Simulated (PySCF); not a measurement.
# C₇H₄F₄: NMR shifts

Aim: predict the NMR shifts of C₇H₄F₄ (`Fc1cccc(C(F)(F)F)c1`).

The runs use PySCF 2.14.0, with density-fitted response routines of our own; the level of theory stands in each step. All values are computed, except where a source is named. Atoms count from 0, in the outputs and in this text.

## (1) The starting structure

15 atoms, charge 0, multiplicity 1; geometry from: GFN2-xTB.

Bonds of the start (Å): F0–C1 1.34, C1–C2 1.38, C2–C3 1.38, C3–C4 1.38, C4–C5 1.39, C5–C6 1.50, C6–F7 1.35, C6–F8 1.34, C6–F9 1.34, C5–C10 1.39, C10–C1 1.38, C2–H11 1.08, C3–H12 1.08, C4–H13 1.08, C10–H14 1.08.

## (2) Nuclear shieldings: PBE0/pcSseg-1

The job: settings as JSON, then the geometry in Å.

```
{"job": {"kind": "nmr", "xc": "PBE0", "basis": "pcSseg-1"}, "charge": 0, "multiplicity": 1}
F     -1.871238     2.469661    -0.195937
C     -1.289088     1.262784    -0.116910
C     -2.085548     0.130992    -0.080839
C     -1.478423    -1.110166    -0.001903
C     -0.098460    -1.215264     0.043396
C      0.677247    -0.064238     0.005254
C      2.175010    -0.171341     0.092488
F      2.603619    -0.147394     1.369801
F      2.805520     0.832331    -0.532679
F      2.645005    -1.309898    -0.437072
C      0.091508     1.191199    -0.073160
H     -3.158713     0.232925    -0.115313
H     -2.084390    -2.001973     0.025062
H      0.377130    -2.181670     0.102025
H      0.686405     2.090043    -0.106125
```

Level: GIAO PBE0/pcSseg-1 NMR shielding, non-relativistic, gas phase.

Predict these results of the whole session: 13C shifts against TMS (PBE0/pcSseg-1); 1H shifts against TMS (PBE0/pcSseg-1); 19F shifts against CFCl3 (PBE0/pcSseg-1, means over atoms taken as alike).

**Answer**, as computed:

| quantity | value |
| --- | --- |
| 13C shifts against TMS (PBE0/pcSseg-1) | 172.8, 140.0, 136.4, 132.9, 127.2, 124.8, 120.0 ppm |
| 1H shifts against TMS (PBE0/pcSseg-1) | 7.82, 7.80, 7.75, 7.56 ppm |
| 19F shifts against CFCl3 (PBE0/pcSseg-1, means over atoms taken as alike) | -77.9, -113.0 ppm |
| measured, and computed on the same scale | F0 δ -111.3, -113.0 ppm |

In words: The one measured 19F shift is missed by -1.7 ppm (computed less measured, unscaled). Vibration, temperature and solvent are missing from the calculation, and it holds one conformer, so part of the miss against the measured shifts is not the functional's. NICS(1)zz of -28 ppm above the planar ring from C1 marks a diatropic (aromatic) ring current.

**Sources of the measured values.**

G. Saielli, R. Bini, A. Bagno, Computational 19F NMR. 2. Organic compounds, RSC Adv. 2014, ESI (exp. from Berger-Braun-Kalinowski 1994 and Everett 1995) reports: 19F shift of F0 against CFCl3 (phase not stated) -111.3 ppm.

Run time: the PBE0/pcSseg-1 NMR shielding run behind this (15 atoms in its input) took 27 s of wall time on one thread (processor not recorded).
